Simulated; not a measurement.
# ZnCu2SnSe4: Sn on a Zn site, part 2 of 2

Aim: make a Sn on a Zn site in a supercell of 40 atoms of ZnCu2SnSe4, relax it, and find its formation energy, moment and surroundings.

DFT PBE, scalar-relativistic, plane waves, PAW. Earlier steps stand in the parts before.

## 6. The output, continued: Sn on a Zn site (c), charge +0, atoms relaxed at the host's cell

The log, continued:

```text
  k-point 2: bands = ["-103.4376", "-103.4376", "-103.4376", "-103.4376", "-103.4265", "-103.4265", "-103.4265", "-103.4265", "-103.3681", "-103.3674", "-60.8940", "-60.8940", "-60.8940", "-60.8940", "-60.8354", "-60.8354", "-60.8354", "-60.8354", "-60.8294", "-60.8294", "-60.8294", "-60.8294", "-60.8175", "-60.8175", "-60.8175", "-60.8175", "-60.8152", "-60.8030", "-60.8030", "-60.8030", "-60.8030", "-60.7906", "-60.7906", "-60.7906", "-60.7906", "-60.7797", "-60.7797", "-60.7397", "-60.7397", "-60.7373", "-39.6021", "-39.6020", "-39.6020", "-39.6020", "-39.6004", "-39.6004", "-39.6004", "-39.6004", "-39.5996", "-39.5996", "-39.5996", "-39.5996", "-39.5756", "-39.5756", "-39.5756", "-39.5756", "-39.5754", "-39.5754", "-39.5754", "-39.5754", "-39.5736", "-39.5736", "-39.5736", "-39.5736", "-39.5563", "-39.5563", "-39.5563", "-39.5562", "-39.5562", "-39.5562", "-39.5562", "-39.5562", "-39.5557", "-39.5557", "-39.5557", "-39.5557", "-39.5541", "-39.5540", "-39.5540", "-39.5540", "-39.5318", "-39.5317", "-39.5317", "-39.5317", "-39.5090", "-39.5090", "-39.5089", "-39.5089", "-39.4978", "-39.4977", "-39.4977", "-39.4977", "-39.4785", "-39.4785", "-39.4785", "-39.4785", "-39.4772", "-39.4772", "-39.4772", "-39.4772", "-39.4740", "-39.4740", "-39.4740", "-39.4740", "-39.4712", "-39.4711", "-39.4710", "-39.4710", "-39.4698", "-39.4698", "-39.4697", "-39.4697", "-39.4697", "-39.4697", "-39.4697", "-39.4697", "-39.4686", "-39.4686", "-39.4686", "-39.4686", "-39.4541", "-39.4541", "-39.4541", "-39.4541", "-39.4281", "-39.4280", "-39.4280", "-39.4280", "-39.4258", "-39.4258", "-39.4258", "-39.4258", "-39.3752", "-39.3752", "-39.3752", "-39.3752", "-39.3747", "-39.3747", "-39.3747", "-39.3747", "-13.7890", "-13.7890", "-13.7889", "-13.7888", "-13.7830", "-13.7829", "-13.7829", "-13.7829", "-13.7815", "-13.7779", "-13.7779", "-13.7753", "-13.7753", "-13.7753", "-13.7752", "-13.7399", "-13.7398", "-13.7397", "-13.7397", "-13.7364", "-13.7279", "-13.7278", "-13.7278", "-13.7277", "-13.7272", "-13.1169", "-13.1104", "-13.1104", "-13.0997", "-13.0906", "-5.7091", "-5.4243", "-5.2865", "-5.2628", "-5.2369", "-5.1101", "-5.0237", "-4.9485", "-4.9366", "-4.8651", "-4.8582", "-4.8479", "-4.8415", "-4.8089", "-4.7540", "-4.7411", "-4.7043", "-4.6928", "-4.6584", "-4.6334", "0.5540", "0.6034", "0.6257", "0.6398", "0.7187", "1.2306", "1.2672", "1.2722", "1.2785", "1.2912", "1.2948", "1.3001", "1.3045", "1.3153", "1.3323", "1.3355", "1.3496", "1.3526", "1.3610", "1.3658", "1.3728", "1.3995", "1.4118", "1.4263", "1.4474", "1.4905", "2.7456", "2.8125", "2.8919", "2.9732", "3.0631", "3.1299", "3.3802", "3.3976", "3.4286", "3.4454", "3.5319", "3.7856", "3.9187", "3.9592", "3.9812", "4.0956", "4.1258", "4.2694", "4.3187", "4.4122", "4.4284", "4.5215", "4.5595", "4.5783", "4.6031", "4.6265", "4.6538", "4.6848", "4.7707", "4.8029", "4.8335", "4.8481", "4.8544", "4.8871", "4.9160", "4.9261", "4.9558", "4.9935", "5.0222", "5.0746", "5.1145", "5.1436", "5.1939", "5.2327", "5.2648", "5.3002", "5.3098", "5.3570", "5.3747", "5.4030", "5.4316", "5.4944", "5.5246", "5.5643", "6.1406", "6.2531", "6.2900", "6.3180", "6.3292", "6.3424", "6.3495", "6.3508", "6.3708", "6.3790", "6.3939", "6.4092", "6.4301", "6.4500", "6.4830", "6.4925", "6.5082", "6.5276", "6.5361", "6.5573", "6.6554", "6.6689", "6.7109", "6.7523", "6.7620", "6.8049", "6.8254", "6.8481", "6.8751", "6.9796", "7.0144", "7.0400", "7.0605", "7.1451", "7.1795", "7.2095", "7.2573", "7.3076", "7.3230", "7.3462", "7.3716", "7.5235", "7.5705", "7.7334", "7.7573", "7.7978", "7.8176", "7.9858", "8.0674", "8.2440", "8.5040", "8.9016", "9.0012", "9.1303", "9.2031", "9.5261", "10.2291", "10.4193", "10.4515", "10.6521", "10.7403", "10.8008", "10.9207", "10.9977", "11.0897", "11.1230", "11.1883", "11.2259", "11.3518", "11.3992", "11.5036", "11.6461", "11.7366", "11.8689", "12.0640", "12.1241", "12.2344", "12.3206", "12.5391", "12.6440", "12.7054", "12.8465", "12.9253", "12.9882", "13.0183", "13.0677", "13.1305", "13.1974", "13.2797", "13.4089", "13.4359", "13.5075", "13.5805", "13.7146", "13.8124", "13.8991", "13.9716", "14.0668", "14.1357", "14.2259", "14.3008", "14.4591", "14.5370", "14.5712", "14.6206", "14.6709", "14.7630", "14.8568", "14.9128", "14.9674", "15.0262", "15.1331", "15.2728", "15.3404", "15.4085", "15.4653"]
  k-point 5: bands = ["-103.4376", "-103.4376", "-103.4376", "-103.4376", "-103.4265", "-103.4265", "-103.4265", "-103.4265", "-103.3681", "-103.3674", "-60.8940", "-60.8940", "-60.8940", "-60.8940", "-60.8354", "-60.8354", "-60.8354", "-60.8354", "-60.8294", "-60.8294", "-60.8294", "-60.8294", "-60.8175", "-60.8175", "-60.8175", "-60.8175", "-60.8152", "-60.8030", "-60.8030", "-60.8030", "-60.8030", "-60.7906", "-60.7906", "-60.7906", "-60.7906", "-60.7797", "-60.7797", "-60.7397", "-60.7397", "-60.7373", "-39.6021", "-39.6020", "-39.6020", "-39.6020", "-39.6004", "-39.6004", "-39.6004", "-39.6004", "-39.5996", "-39.5996", "-39.5996", "-39.5996", "-39.5756", "-39.5756", "-39.5756", "-39.5756", "-39.5754", "-39.5754", "-39.5754", "-39.5754", "-39.5736", "-39.5736", "-39.5736", "-39.5736", "-39.5563", "-39.5563", "-39.5563", "-39.5562", "-39.5562", "-39.5562", "-39.5562", "-39.5562", "-39.5557", "-39.5557", "-39.5557", "-39.5557", "-39.5541", "-39.5540", "-39.5540", "-39.5540", "-39.5318", "-39.5317", "-39.5317", "-39.5317", "-39.5090", "-39.5090", "-39.5089", "-39.5089", "-39.4978", "-39.4977", "-39.4977", "-39.4977", "-39.4785", "-39.4785", "-39.4785", "-39.4785", "-39.4772", "-39.4772", "-39.4772", "-39.4772", "-39.4740", "-39.4740", "-39.4740", "-39.4740", "-39.4712", "-39.4711", "-39.4710", "-39.4710", "-39.4698", "-39.4698", "-39.4697", "-39.4697", "-39.4697", "-39.4697", "-39.4697", "-39.4697", "-39.4686", "-39.4686", "-39.4686", "-39.4686", "-39.4542", "-39.4541", "-39.4541", "-39.4541", "-39.4281", "-39.4280", "-39.4280", "-39.4280", "-39.4258", "-39.4258", "-39.4258", "-39.4258", "-39.3752", "-39.3752", "-39.3752", "-39.3752", "-39.3747", "-39.3747", "-39.3747", "-39.3747", "-13.7890", "-13.7890", "-13.7889", "-13.7889", "-13.7830", "-13.7830", "-13.7829", "-13.7829", "-13.7815", "-13.7779", "-13.7779", "-13.7753", "-13.7753", "-13.7753", "-13.7752", "-13.7399", "-13.7398", "-13.7398", "-13.7398", "-13.7364", "-13.7279", "-13.7278", "-13.7278", "-13.7277", "-13.7272", "-13.1169", "-13.1104", "-13.1104", "-13.0997", "-13.0906", "-5.6276", "-5.3984", "-5.3625", "-5.3554", "-5.2169", "-5.1697", "-4.9971", "-4.9745", "-4.9394", "-4.9130", "-4.8928", "-4.8379", "-4.7979", "-4.7568", "-4.7497", "-4.7305", "-4.6861", "-4.6568", "-4.6488", "-4.6192", "0.5461", "0.5984", "0.6246", "0.6574", "0.7236", "1.2325", "1.2572", "1.2717", "1.2742", "1.2774", "1.2991", "1.3044", "1.3116", "1.3140", "1.3187", "1.3326", "1.3406", "1.3542", "1.3601", "1.3638", "1.3773", "1.3845", "1.3964", "1.4058", "1.4264", "1.5242", "2.6478", "2.7441", "2.8216", "2.9313", "3.1262", "3.2067", "3.2988", "3.4358", "3.4893", "3.6852", "3.7576", "3.8364", "3.8530", "3.8877", "3.9279", "3.9993", "4.0255", "4.0675", "4.3370", "4.3949", "4.4893", "4.5140", "4.5589", "4.5761", "4.6439", "4.6686", "4.7118", "4.7587", "4.7993", "4.8009", "4.8137", "4.8522", "4.8744", "4.8975", "4.9340", "4.9367", "4.9421", "4.9814", "5.0109", "5.0374", "5.1328", "5.1847", "5.2191", "5.2352", "5.2851", "5.3042", "5.3320", "5.3555", "5.3713", "5.4209", "5.4753", "5.5000", "5.5421", "5.5939", "6.1300", "6.2442", "6.2788", "6.3293", "6.3317", "6.3354", "6.3403", "6.3593", "6.3680", "6.3793", "6.3848", "6.4027", "6.4099", "6.4282", "6.4339", "6.4381", "6.4944", "6.5353", "6.5908", "6.6056", "6.6309", "6.6553", "6.7142", "6.7614", "6.8017", "6.8245", "6.8705", "6.9181", "6.9315", "6.9701", "6.9876", "7.0055", "7.0123", "7.1354", "7.1493", "7.1790", "7.2113", "7.3260", "7.3825", "7.4457", "7.4562", "7.4836", "7.5305", "7.6241", "7.6489", "7.7620", "7.7843", "7.8827", "8.0530", "8.0842", "8.5932", "9.0210", "9.0860", "9.2374", "9.2856", "9.5346", "10.0446", "10.1294", "10.5229", "10.6084", "10.7141", "10.7499", "10.9183", "10.9552", "11.0469", "11.1255", "11.1651", "11.2968", "11.3446", "11.4769", "11.5693", "11.6809", "11.7752", "11.8784", "11.9734", "11.9940", "12.1185", "12.2596", "12.2684", "12.3749", "12.5624", "12.6839", "12.7804", "12.8317", "13.0618", "13.2458", "13.3369", "13.4237", "13.4956", "13.5756", "13.6507", "13.6819", "13.7656", "13.8793", "13.8892", "13.9391", "14.0345", "14.0785", "14.1908", "14.2471", "14.3103", "14.3848", "14.4444", "14.5246", "14.6802", "14.7331", "14.7578", "14.8238", "14.9562", "14.9942", "15.1072", "15.2052", "15.2805", "15.3835", "15.4747", "15.5136"]
--- Relaxed structure (8 steps of the walk, 8 accepted, 0 SCFs on fresh bases) ---
  F+E_penalty+E_count = -225068.78266287 eV   max|allowed force component| = 1.158e-2 eV/Å
  atoms:
    - { symbol: Sn, position: [0.3499999999875, 0.4500000000125, 0.30000000000000004] }
    - { symbol: Zn, position: [0.9523161518628495, 0.6490572278532, 0.10225838414234413] }
    - { symbol: Zn, position: [0.15094277214680016, 0.053201156314144266, 0.7032589240346494] }
    - { symbol: Zn, position: [0.5499422322544948, 0.8476838481371506, 0.8967410759653504] }
    - { symbol: Zn, position: [0.7467988436858557, 0.25005776774550525, 0.49774161585765586] }
    - { symbol: Cu, position: [0.046632107841171, 0.35134260369862236, 0.8991133350832529] }
    - { symbol: Cu, position: [0.6522292685903697, 0.5475187727829184, 0.7008866649167473] }
    - { symbol: Cu, position: [0.8499999999875002, 0.9500000000125003, 0.30000000000000004] }
    - { symbol: Cu, position: [0.2524812272170819, 0.7533678921588289, 0.5047104958324515] }
    - { symbol: Cu, position: [0.4486573963013776, 0.14777073140963037, 0.09528950416754857] }
    - { symbol: Cu, position: [0.40576113863161145, 0.8125310463098913, 0.20238127150159563] }
    - { symbol: Cu, position: [-0.012531046309891103, -0.01014977478329554, 0.9932300923467206] }
    - { symbol: Cu, position: [0.19662013284498406, 0.3942388613683884, 0.6067699076532796] }
    - { symbol: Cu, position: [0.5999999999875001, 0.20000000001250012, 0.8000000000000002] }
    - { symbol: Cu, position: [0.8101497747832955, 0.6033798671550159, 0.3976187284984045] }
    - { symbol: Sn, position: [0.8872895854808609, 0.29518920585855585, 0.19754048515700148] }
    - { symbol: Sn, position: [0.5048107941414441, 0.5023512793234456, 0.9921003796473051] }
    - { symbol: Sn, position: [0.7102508996511407, 0.9127104145191394, 0.6078996203526951] }
    - { symbol: Sn, position: [0.09999999998750003, 0.7000000000125, 0.8] }
    - { symbol: Sn, position: [0.29764872067655446, 0.08974910034885952, 0.4024595148429987] }
    - { symbol: Se, position: [0.31635196978876134, 0.5421924358004611, 0.07912692344462764] }
    - { symbol: Se, position: [0.9132303690105834, 0.7222286216855718, 0.9031583393658316] }
    - { symbol: Se, position: [0.11226955396257257, 0.12416664558994014, 0.5022599408727692] }
    - { symbol: Se, position: [0.5162350393106097, 0.9288390404153071, 0.7026295434132989] }
    - { symbol: Se, position: [0.705508815077022, 0.3279917018562042, 0.3015456640192184] }
    - { symbol: Se, position: [0.8219067046921711, 0.010009613114803473, 0.09774005912723077] }
    - { symbol: Se, position: [0.42620949697700805, 0.21360549592231073, 0.8973704565867011] }
    - { symbol: Se, position: [0.6630655123308336, 0.6372250463691338, 0.5208730765553724] }
    - { symbol: Se, position: [0.019070282294740254, 0.41007202966975187, 0.6968416606341685] }
    - { symbol: Se, position: [0.22644603781198588, 0.8039631510828038, 0.29845433598078164] }
    - { symbol: Se, position: [0.7899903868851965, 0.6877304460374275, 0.2118970916023676] }
    - { symbol: Se, position: [0.3899279703302481, 0.8867696309894166, 0.008998252649988325] }
    - { symbol: Se, position: [0.5863945040776892, 0.28376496068939033, 0.6126040010796974] }
    - { symbol: Se, position: [0.9960368489171962, 0.09449118492297795, 0.8224828867541821] }
    - { symbol: Se, position: [0.16277495363086644, 0.4836480302112388, 0.4258404659866998] }
    - { symbol: Se, position: [0.8711609595846929, 0.37379050302299166, 0.9873959989203025] }
    - { symbol: Se, position: [0.47200829814379586, 0.5735539621880142, 0.777517113245818] }
    - { symbol: Se, position: [0.6758333544100599, 0.9780932953078291, 0.3881029083976325] }
    - { symbol: Se, position: [0.07777137831442832, 0.7809297177052597, 0.5910017473500115] }
    - { symbol: Se, position: [0.2578075641995391, 0.13693448766916677, 0.17415953401330037] }
```

Wall time 8 min (8 threads of Intel Xeon Platinum 8259CL at 2.50GHz (Skylake/Cascade Lake), shared host); peak memory 9.2 GiB.

Step by step:

| step | energy from step 1 (eV/cell) | largest force component (eV/Å) |
| --- | --- | --- |
| 1 | 0.0000 | 1.2901 |
| 2 | -0.5993 | 0.3787 |
| 3 | -0.7185 | 0.1432 |
| 4 | -0.7633 | 0.1509 |
| 5 | -0.7707 | 0.3237 |
| 6 | -0.8346 | 0.0888 |
| 7 | -0.8446 | 0.0338 |
| 8 | -0.8461 | 0.0116 |

Step 1 is the start.

The largest move, 0.33 Å, is shared by several atoms, Se21 among them.

The maps below use the cell's axes, with the origin moved to put the defect at the centre.

Density in a lattice plane of the grid's cell (edges 10.78 and 10.78 Å, at 0.502 of the third edge), which holds Sn and Cu and Se.

Ten even steps from ' ' (0.01 e/Å³) to '@' (64.70 e/Å³):
```
                                                
                  ....                          
                ..++..                          
                                                
                                                
                                                
                                                
                                                
                                                
                      ..::                      
                                                
                                        ::--    
                                        ::      
                                                
                                                
                                                
                                                
                                                
....                                            
@@..                                          ::
```
Columns run along the first of these edges and rows up along the second, over one cell in 24 and 20 even steps from the bottom left corner. Atoms in the plane (fractional): Sn at (0.50, 0.51), Cu at (1.00, 0.01), Se at (0.85, 0.38), Se at (0.37, 0.86).

ELF in the same plane.

Ten even steps from ' ' (0.00) to '@' (0.92):
```
::......    ..==##%%%%%%**::....::##%%%%##::..--
--====..    --####==**%%**......::**##**--......
%%##++::  ::**%%==..**%%==......::--::..  ..==##
%%##++..  --##%%####%%**::......          ++##%%
%%**--    ::**######==..                ::**%%%%
++--..    ..::--::..        ..          ::++****
::..                  ..::----::        ::......
..          ..::::..::--==------..    ..........
..    ..::--++++==------  ..----..    ........::
==::::--==**##**++----    ..==--      ::++**##**
++------++####**------....----..    --##%%%%%%##
==------==**++--::----------..    ::**%%==::####
----------::..    ::--======::    ==%%##--++##**
::::::..          ::++**##**--  ..++##%%%%##**--
......          ..==**####++::    --******==..  
  ....          ::++****++--..    ........      
..::....      ..----------..            ..      
..........    ::--------::        ..::======::..
==--......  ..::--------..    ....==**####**::::
@@==....    ..::--==**++==::....::##%%%%%%++..++
```
Columns run along the first of these edges and rows up along the second, over one cell in 24 and 20 even steps from the bottom left corner. Atoms in the plane (fractional): Sn at (0.50, 0.51), Cu at (1.00, 0.01), Se at (0.85, 0.38), Se at (0.37, 0.86).

Both are smooth fields of the valence electrons: close to the nuclei they are not physical.

Outside the cores ELF peaks at 0.83 on the Se–Cu line, 0.8 Å from Se; 0.83 on the Se–Zn line, 0.8 Å from Se; 0.83 in the shell around Se, 0.8 Å from Se.

## 7. Putting the energies together

| charge | E(defect cell) - E(host) (eV) | formation energy (eV) | moment over the host's (μB) | largest move (Å) | neighbours |
| --- | --- | --- | --- | --- | --- |
| 0 | -2703.548 | 1.63 | 0.00 | 0.33 | 4 Se at 2.82 Å |

Atoms are taken from and returned to the elements' standard states: Zn -3319.030 eV, Sn -6024.213 eV an atom at this level.

## 8. Summary of results

What follows sums up all 2 parts.

| quantity | value |
| --- | --- |
| formation energy, neutral | 1.63 eV |
| nearest atoms after relaxation, one image of each, neutral | 4 Se at 2.82 Å |

Forming the neutral defect takes 1.63 eV with the elements as reservoirs. Spin polarisation was off in the neutral run, so a moment could not show there. A cell of 40 sites leaves finite-size errors of tenths of an eV, or more where the defect fills or empties host bands. A distortion of lower symmetry was not tried.
